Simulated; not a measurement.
# Ge: scans of the energy surface, part 3 of 4

Aim: for Ge, relax the cell, disturb the structure and relax it again and break the symmetry and see whether a relaxation comes back.

DFT LDA, scalar-relativistic, plane waves, PAW. Earlier steps stand in the parts before.

**4. Variant: mp_grid.grid [15, 15, 5], scf.algorithm density_mixing, n_extra_bands 32**

Contents of input.yaml:

```yaml
crystal:
  lattice:
    - [3.9660584429, 0.0, 0.0]
    - [-1.9830292215, 3.4347073645, 0.0]
    - [0.0, 0.0, 13.0195889585]
  atoms:
    - { symbol: Ge, position: [0.0, 0.0, 0.4068147034] }
    - { symbol: Ge, position: [0.0, 0.0, 0.5931852966] }
    - { symbol: Ge, position: [0.0, 0.0, 0.9068147034] }
    - { symbol: Ge, position: [0.0, 0.0, 0.0931852966] }
    - { symbol: Ge, position: [0.3333333333, 0.6666666667, 0.3441491081] }
    - { symbol: Ge, position: [0.6666666667, 0.3333333333, 0.6558508919] }
    - { symbol: Ge, position: [0.6666666667, 0.3333333333, 0.8441491081] }
    - { symbol: Ge, position: [0.3333333333, 0.6666666667, 0.1558508919] }
basis:
  ecutwfc: 420
kpoints:
  mp_grid: { grid: [15, 15, 5] }
hamiltonian:
  xc: lda
scf:
  occupations: { method: gaussian, width: 0.01 }
  algorithm: density_mixing
  n_extra_bands: 32
output:
  forces: true
  eigenvalues: true
  stress: true
```

Started as:

```console
$ dft run input.yaml --threads 2 --pin off --max-ram 5120MiB --backend cpu --events-out ev --progress --plain --runs-dir out
```

Output, cut to the lines that bear on the results:

```text
Warning: RAYON_NUM_THREADS=2 ignored (pool sized by the plan → 2); use --threads N
scf.n_extra_bands = 32 over 56 filled bands (N_el = 112.0): the run solves 88 bands
[...]
Pseudopotentials: kind: paw
Pseudopotential: Ge, paw, valence charge 14, recommended cutoff 420 eV (normal), Ge.paw
Functional definition: SPW92
[...]
Crystal: 8 atoms, lattice volume = 177.356 Å³
Basis set: ecut = 420 eV, 3523 PW (Γ)
[...]
  atom   5  Ge    -0.00000000     0.00000000     0.00012909
  atom   6  Ge     0.00000000    -0.00000000    -0.00012909
  atom   7  Ge     0.00000000    -0.00000000     0.00012909
  atom   8  Ge    -0.00000000     0.00000000    -0.00012909
[...]
--- Stress (GPa, compression-positive) ---
       -0.011598       0.000000       0.000000
        0.000000      -0.011598      -0.000000
        0.000000      -0.000000       0.008140
  P = ⅓ Tr σ = -0.0050 GPa (-0.050 kbar)
--- Band table (eV; the first three rows and the last of 81) ---
[...]
```

Run time: 26 s. Hardware: 2 threads of Arm Neoverse V2, shared host; peak memory 1 GiB.

| run | ending | energy change | pressure (GPa) | gap (eV) | force (eV/Å) | cycles | time |
| --- | --- | --- | --- | --- | --- | --- | --- |
| step 3 | converged | 0 | 0.0 | 0.00 | 0.00 | - | 79 s |
| variant | converged | -0.2 meV/atom | 0.0 | 0.00 | 0.00 | 7 | 26 s |

Changing the k-point mesh, solver and band count hardly moves the energy: -0.2 meV/atom.

**5. Second relaxation**

Contents of input.yaml:

```yaml
crystal:
  lattice:
    - [3.9660584429, 0.0, 0.0]
    - [-1.9830292215, 3.4347073645, 0.0]
    - [0.0, 0.0, 13.0195889585]
  atoms:
    - { symbol: Ge, position: [0.0, 0.0, 0.4068147034] }
    - { symbol: Ge, position: [0.0, 0.0, 0.5931852966] }
    - { symbol: Ge, position: [0.0, 0.0, 0.9068147034] }
    - { symbol: Ge, position: [0.0, 0.0, 0.0931852966] }
    - { symbol: Ge, position: [0.3333333333, 0.6666666667, 0.3441491081] }
    - { symbol: Ge, position: [0.6666666667, 0.3333333333, 0.6558508919] }
    - { symbol: Ge, position: [0.6666666667, 0.3333333333, 0.8441491081] }
    - { symbol: Ge, position: [0.3333333333, 0.6666666667, 0.1558508919] }
basis:
  ecutwfc: 420
kpoints:
  mp_grid: { grid: [12, 12, 4] }
hamiltonian:
  xc: lda
scf:
  occupations: { method: gaussian, width: 0.1 }
output:
  forces: true
  stress: true
  eigenvalues: true
relax:
  adjacent_minimum: "off"
  f_tol: 0.005
  max_steps: 80
  cell: { stress_tol: 0.05 }
```

Started as:

```console
$ dft run input.yaml --threads 2 --pin off --max-ram 5120MiB --backend cpu --events-out ev --progress --plain --runs-dir out
```

Output:

```text
Warning: RAYON_NUM_THREADS=2 ignored (pool sized by the plan → 2); use --threads N
Engine: dft, aarch64-unknown-linux-gnu
Pseudopotentials: kind: paw
Pseudopotential: Ge, paw, valence charge 14, recommended cutoff 420 eV (normal), Ge.paw
Functional definition: SPW92
  exchange = slater_x
  correlation = pw_c
Crystal: 8 atoms, lattice volume = 177.356 Å³
Basis set: ecut = 420 eV, 3523 PW (Γ)
Bands: 68, of which v1, the nominal top of the filled ones, is band 56 counted from 1 (55 counted from 0)
Symmetry: 24 space group operations
Space group: P63/mmc (ITA 194), of the structure as read, at distance tolerance 5.6e-5 Å
k-points: 57 of 576
Non-local potential: Ge, projectors of the file, l = 0: 2, l = 1: 2, l = 2: 3, l = 3: 1
PAW form: soft (Blöchl's): semilocal exchange-correlation on the pseudo side does not see the compensation charge
PAW frozen core: Ge, regenerated for the run's functional, and the local potential with it (the file was generated under x = pbe(κ = 0.804, μ = 0.2195149727645171), c = pbe(β = 0.06672455060314922))
PAW one-centre angular grid: Ge, 590 points (default); XC on 64 Gauss nodes
Initial density: superposition of atomic densities (neutral atoms: chi_scale 0, normalization atom), corrected by the library's trained network
Initial wavefunctions: pseudopotential atomic-orbital guess
Functional: x = slater, c = lda
SCF iter   1: F=—  HF=-33725.713675 eV  |F-HF|=—  |Δ(HF+E_count)|=         —  Δρ=4.76e-3  dr2=1.70e-2  ethr=1.77e-3  ⟨swp⟩=5.9  Hψ=13683  notcnv=0  defer=5
preconditioner: auto → Kerker (q_TF=auto, 2.527 Å⁻¹)  [metal: Δε(μ)=0.029 eV  Ē_g=22.708 eV  σ=0.100 eV  W_gap=0.16  n_scr=52 (ndim 8)  ℏωp=29.5 eV  f_vac=0.067  D(μ)=0.21/eV (n_scr^D=0)]
SCF iter   2: F=—  HF=-33725.704093 eV  |F-HF|=—  |Δ(HF+E_count)|=   9.58e-3  Δρ=2.97e-3  dr2=6.87e-3  ethr=1.52e-5  ⟨swp⟩=1.0  Hψ=4519  notcnv=0  defer=6
SCF iter   3: F=—  HF=-33725.703766 eV  |F-HF|=—  |Δ(HF+E_count)|=   3.28e-4  Δρ=8.48e-4  dr2=7.62e-4  ethr=6.13e-6  ⟨swp⟩=2.0  Hψ=5914  notcnv=0  defer=6
SCF iter   4: F=—  HF=-33725.703052 eV  |F-HF|=—  |Δ(HF+E_count)|=   7.13e-4  Δρ=2.27e-4  dr2=1.69e-4  ethr=6.81e-7  ⟨swp⟩=2.0  Hψ=6735  notcnv=0  defer=6
SCF iter   5: F=—  HF=-33725.703051 eV  |F-HF|=—  |Δ(HF+E_count)|=   1.78e-6  Δρ=1.58e-4  dr2=6.60e-5  ethr=1.51e-7  ⟨swp⟩=2.0  Hψ=6759  notcnv=0  defer=6
SCF iter   6: F=—  HF=-33725.703041 eV  |F-HF|=—  |Δ(HF+E_count)|=   9.32e-6  Δρ=8.02e-5  dr2=1.05e-5  ethr=5.89e-8  ⟨swp⟩=2.0  Hψ=6759  notcnv=0  defer=6
SCF iter   7: F=—  HF=-33725.703037 eV  |F-HF|=—  |Δ(HF+E_count)|=   4.19e-6  Δρ=4.62e-5  dr2=2.19e-6  ethr=9.37e-9  ⟨swp⟩=2.0  Hψ=6733  notcnv=0  defer=6
SCF iter   8: F=—  HF=-33725.703035 eV  |F-HF|=—  |Δ(HF+E_count)|=   1.69e-6  Δρ=2.68e-5  dr2=6.60e-7  ethr=1.96e-9  ⟨swp⟩=2.0  Hψ=6674  notcnv=0  defer=6
SCF iter   9: F=-33725.703035 eV  HF=-33725.703035 eV  |F-HF|=2.20e-8  |Δ(HF+E_count)|=   5.95e-7  Δρ=3.62e-6  dr2=2.46e-8  ethr=8.93e-11  ⟨swp⟩=6.3  Hψ=17051  notcnv=0
SCF 1 converged in 9 iterations: F = -33725.703035 eV  dr2 = 2.46e-8
relax step   1: F+E_penalty+E_count = -33725.70303475 eV  Δ(F+E_penalty+E_count) = +0.000e0 eV  max|allowed force component| = 8.192e-4 eV/Å  Δτ_max = 0.0000 Å  P = +0.006 GPa  Ω = 177.356 Å³  (9 SCF iters, dr2 threshold 1.00e-7 eV, accepted)
Initial density: handed on by an earlier stage of this run
Initial wavefunctions: pseudopotential atomic-orbital guess (no wavefunctions were taken with the density)
iter 1 solved again at ethr=3.49e-7 eV; its pass at ethr=3.10e-3 eV (dr2=3.91e-4 eV) is discarded
SCF iter   1: F=—  HF=-33725.703032 eV  |F-HF|=—  |Δ(HF+E_count)|=         —  Δρ=2.95e-6  dr2=2.03e-8  ethr=3.49e-7  ⟨swp⟩=2.0  Hψ=21490  notcnv=0
eigensolver tolerance schedule: the retry pair's looser diagonalisation over-reported the residual by 19275.45 of it (diagonalisation noise at an unbounded share of the residual, at the tolerance the schedule requests for it); recorded, not acted on — ethr = c·dr2/N_el stays at c = 1.0e-1
preconditioner: auto → Kerker (q_TF=auto, 2.527 Å⁻¹)  [metal: Δε(μ)=0.009 eV  Ē_g=22.717 eV  σ=0.100 eV  W_gap=0.05  n_scr=52 (ndim 8)  ℏωp=29.5 eV  f_vac=0.057  D(μ)=0.21/eV (n_scr^D=0)]
SCF iter   2: F=—  HF=-33725.703035 eV  |F-HF|=—  |Δ(HF+E_count)|=   3.25e-6  Δρ=2.08e-6  dr2=1.24e-8  ethr=1.81e-11  ⟨swp⟩=2.3  Hψ=7110  notcnv=0
SCF iter   3: F=—  HF=-33725.703035 eV  |F-HF|=—  |Δ(HF+E_count)|=  6.40e-10  Δρ=1.15e-6  dr2=2.78e-9  ethr=1.10e-11  ⟨swp⟩=2.0  Hψ=7069  notcnv=0
SCF iter   4: F=—  HF=-33725.703035 eV  |F-HF|=—  |Δ(HF+E_count)|=  8.73e-11  Δρ=8.28e-7  dr2=2.02e-9  ethr=2.48e-12  ⟨swp⟩=2.0  Hψ=7069  notcnv=0
SCF iter   5: F=—  HF=-33725.703035 eV  |F-HF|=—  |Δ(HF+E_count)|=  9.02e-10  Δρ=3.69e-7  dr2=2.62e-10  ethr=1.80e-12  ⟨swp⟩=2.0  Hψ=7071  notcnv=0
SCF iter   6: F=-33725.703035 eV  HF=-33725.703035 eV  |F-HF|=7.28e-11  |Δ(HF+E_count)|=  4.37e-11  Δρ=9.67e-8  dr2=3.81e-11  ethr=1.00e-12  ⟨swp⟩=3.1  Hψ=12184  notcnv=0
SCF 2 converged in 6 iterations: F = -33725.703035 eV  dr2 = 3.81e-11
relax step   2: F+E_penalty+E_count = -33725.70303476 eV  Δ(F+E_penalty+E_count) = -1.396e-8 eV  max|allowed force component| = 8.258e-4 eV/Å  Δτ_max = 0.0000 Å  P = +0.006 GPa  Ω = 177.356 Å³  stress off target by 8.84e-3 GPa  SCF on the basis re-selected at this cell (its energy is not comparable with the rows above)  (6 SCF iters)
basis re-selected at this cell: Δ(F+E_penalty+E_count) = -1.396e-8 eV, ΔP = +0.000 GPa vs the last step (what re-selecting the basis moved, of the pressure what is left beyond the Pulay correction that the steps carried, after the strain that the cell walked since its last selection, with what the two solves' SCF thresholds leave and, on support functions, any second-order correction that the steps lacked; it is no measure of the basis error at this ecutwfc). This SCF's stress stands 8.84e-3 GPa from its target on what of the cell is left free (relax.cell.stress_tol is 5.00e-2 GPa) and its largest allowed force component is 8.26e-4 eV/Å (relax.f_tol is 5.00e-3 eV/Å): within both
SCF converged after 6 iterations
Free energy (F): -33725.703035 eV
Harris-Foulkes:  -33725.703035 eV  (|F-HF|=7.28e-11)
Internal energy: -33725.701980 eV  (E = F + TS)
E sigma→0 (E₀):  -33725.702508 eV
Entropy (-TS):   -0.001054 eV (-0.132 meV/atom)
Fermi energy:    8.592004 eV
--- Per-component energies (eV) ---
  E_band       = -1212.965220
  E_kinetic    = 898.454766
  E_local      = -19700.677529  (includes V_loc(G=0)·N_el)
  E_nonlocal   = 3374.104790
  E_hartree    = 8638.192022
  E_xc         = -603.493929
  E_vxc        = -523.452084  (∫ρ·V_xc dr)
  E_paw        = -15531.427839  (= ΣΔE_a)
  E_vpaw       = -2537.781872  (= ΣTr[D̂ρ^β])
  E_aug_tail   = 0.002215  (compensation charges beyond the density's cutoff)
  E_ewald      = -10816.123088
  E_core_change = 15.266610  (= ΣΔE_core)
  E_smearing   = -0.001054  (= −TS)
  E_closure    = -0.000000  (closes the sum)
  Σ components = -33725.703035   (vs F -33725.703035, Δ=0.00e0)
--- Forces (eV/Å), atoms counted from 1 ---
  atom   1  Ge    -0.00000000    -0.00000000    -0.00025492
  atom   2  Ge     0.00000000     0.00000000     0.00025492
  atom   3  Ge    -0.00000000     0.00000000    -0.00025492
  atom   4  Ge    -0.00000000    -0.00000000     0.00025492
  atom   5  Ge    -0.00000000     0.00000000    -0.00082582
  atom   6  Ge     0.00000000    -0.00000000     0.00082582
  atom   7  Ge     0.00000000    -0.00000000    -0.00082582
  atom   8  Ge    -0.00000000     0.00000000     0.00082582
  max |Σ_I F_I| component: 3.70e-17 eV/Å
--- Stress (GPa, compression-positive) ---
        0.008836       0.000000       0.000000
        0.000000       0.008836      -0.000000
        0.000000      -0.000000       0.000399
  P = ⅓ Tr σ = 0.0060 GPa (0.060 kbar)
--- Band table (eV; the first three rows and the last of 57) ---
  k-point 0: bands = ["-16.4521", "-16.4521", "-16.4424", "-16.4424", "-16.4380", "-16.4380", "-16.4236", "-16.4192", "-16.4187", "-16.4187", "-16.4003", "-16.3973", "-16.3853", "-16.3853", "-16.3582", "-16.3582", "-16.3539", "-16.3539", "-16.3352", "-16.3352", "-16.1974", "-16.1974", "-16.1850", "-16.1850", "-16.1834", "-16.1809", "-16.1809", "-16.1751", "-16.1731", "-16.1635", "-16.1612", "-16.1612", "-16.1440", "-16.1440", "-16.1268", "-16.1268", "-16.1230", "-16.1230", "-16.1140", "-16.1140", "-4.4474", "-3.7078", "-3.6800", "-2.3253", "0.7981", "3.6832", "3.7397", "7.0806", "7.0806", "7.6307", "7.6307", "7.7114", "7.7114", "8.4494", "8.5781", "8.5968", "8.6205", "8.6205", "9.0433", "9.3707", "10.9564", "10.9564", "11.1791", "11.7809", "11.7809", "12.3493", "12.3493", "12.7022"]
  k-point 1: bands = ["-16.4513", "-16.4513", "-16.4456", "-16.4456", "-16.4338", "-16.4338", "-16.4230", "-16.4215", "-16.4215", "-16.4200", "-16.3998", "-16.3977", "-16.3819", "-16.3819", "-16.3653", "-16.3653", "-16.3477", "-16.3477", "-16.3368", "-16.3368", "-16.1963", "-16.1963", "-16.1888", "-16.1888", "-16.1827", "-16.1779", "-16.1765", "-16.1765", "-16.1701", "-16.1643", "-16.1642", "-16.1642", "-16.1413", "-16.1413", "-16.1304", "-16.1304", "-16.1201", "-16.1201", "-16.1148", "-16.1148", "-4.3989", "-4.0171", "-3.3005", "-2.4922", "1.0634", "2.6503", "4.8722", "7.1196", "7.1196", "7.3408", "7.4201", "7.4201", "7.9654", "7.9654", "8.5168", "8.5168", "8.5875", "8.8940", "9.4753", "9.5480", "11.0735", "11.0735", "11.2975", "11.6418", "11.6418", "12.4188", "12.4188", "12.6568"]
  k-point 2: bands = ["-16.4491", "-16.4491", "-16.4491", "-16.4491", "-16.4275", "-16.4275", "-16.4275", "-16.4275", "-16.4216", "-16.4216", "-16.3987", "-16.3987", "-16.3742", "-16.3742", "-16.3742", "-16.3742", "-16.3412", "-16.3412", "-16.3412", "-16.3412", "-16.1932", "-16.1932", "-16.1932", "-16.1932", "-16.1808", "-16.1808", "-16.1702", "-16.1702", "-16.1702", "-16.1702", "-16.1667", "-16.1667", "-16.1359", "-16.1359", "-16.1359", "-16.1359", "-16.1169", "-16.1169", "-16.1169", "-16.1169", "-4.2544", "-4.2544", "-2.8724", "-2.8724", "1.7374", "1.7374", "6.0959", "6.0959", "7.2347", "7.2347", "7.2347", "7.2347", "8.2660", "8.2660", "8.2660", "8.2660", "8.7081", "8.7081", "9.7366", "9.7366", "11.3503", "11.3503", "11.3503", "11.3503", "11.9482", "11.9482", "12.5458", "12.5458"]
  k-point 56: bands = ["-16.4786", "-16.4786", "-16.4699", "-16.4699", "-16.4677", "-16.4677", "-16.4530", "-16.4530", "-16.3654", "-16.3654", "-16.3514", "-16.3514", "-16.3075", "-16.3075", "-16.2967", "-16.2967", "-16.2834", "-16.2834", "-16.2804", "-16.2804", "-16.2723", "-16.2723", "-16.2625", "-16.2625", "-16.2447", "-16.2447", "-16.2238", "-16.2238", "-16.2172", "-16.2172", "-16.2052", "-16.2052", "-16.1030", "-16.1030", "-16.0995", "-16.0995", "-16.0912", "-16.0912", "-16.0826", "-16.0826", "-1.4178", "-1.4178", "-1.3569", "-1.3569", "0.5474", "0.5474", "0.5863", "0.5863", "3.8151", "3.8151", "4.4254", "4.4254", "5.6557", "5.6557", "6.0457", "6.0457", "9.8681", "9.8681", "11.2838", "11.2838", "12.9251", "12.9251", "13.5315", "13.5315", "14.1711", "14.1711", "14.6052", "14.6052"]
--- Relaxed structure (1 steps of the walk, 1 accepted, 1 SCFs on fresh bases) ---
  F+E_penalty+E_count = -33725.70303476 eV   max|allowed force component| = 8.258e-4 eV/Å   (the final SCF, on the basis selected at the relaxed cell)
  cell:  # Å, volume = 177.3561 Å³
    - [3.966058442931665, 2.8867482225820016e-11, 0.0]
    - [-1.9830292214908325, 3.4347073644581436, 0.0]
    - [0.0, 0.0, 13.0195889585]
  atoms:
    - { symbol: Ge, position: [0.0, 0.0, 0.40681470340000003] }
    - { symbol: Ge, position: [0.0, 0.0, 0.5931852966] }
    - { symbol: Ge, position: [0.0, 0.0, 0.9068147034000001] }
    - { symbol: Ge, position: [0.0, 0.0, 0.0931852966] }
    - { symbol: Ge, position: [0.3333333333333333, 0.6666666666666667, 0.34414910810000005] }
    - { symbol: Ge, position: [0.6666666666666669, 0.3333333333333333, 0.6558508919] }
    - { symbol: Ge, position: [0.6666666666666669, 0.3333333333333333, 0.8441491081] }
    - { symbol: Ge, position: [0.3333333333333333, 0.6666666666666667, 0.1558508919] }
```

Wall time 39 s (2 threads of Arm Neoverse V2, shared host); peak memory 0.76 GiB.

The steps of the relaxation:

| step | energy from step 1 (eV/cell) | largest force component (eV/Å) | pressure (GPa) | volume (Å³) |
| --- | --- | --- | --- | --- |
| 1 | 0.0000 | 0.0008 | 0.01 | 177.36 |
| 2 | 0.0000 | 0.0008 | 0.01 | 177.36 |

Step 1 is the start. Step 2 repeats the geometry before it on a plane-wave basis chosen anew for that cell, so its energy need not be comparable with the rows above.

|  | before | after | change |
| --- | --- | --- | --- |
| a (Å) | 3.966 | 3.966 | 0.0 % |
| b (Å) | 3.966 | 3.966 | 0.0 % |
| c (Å) | 13.020 | 13.020 | 0.0 % |
| volume (Å³/atom) | 22.17 | 22.17 | 0.0 % |
| shortest distance (Å) | 2.426 | 2.426 | 0.0 % |
| space group (0.01 Å) | P6_3/mmc | P6_3/mmc | same |

The run keeps the 24 symmetry operations of the start, so it could not have lowered the symmetry.

(Continued in part 4 of 4.)
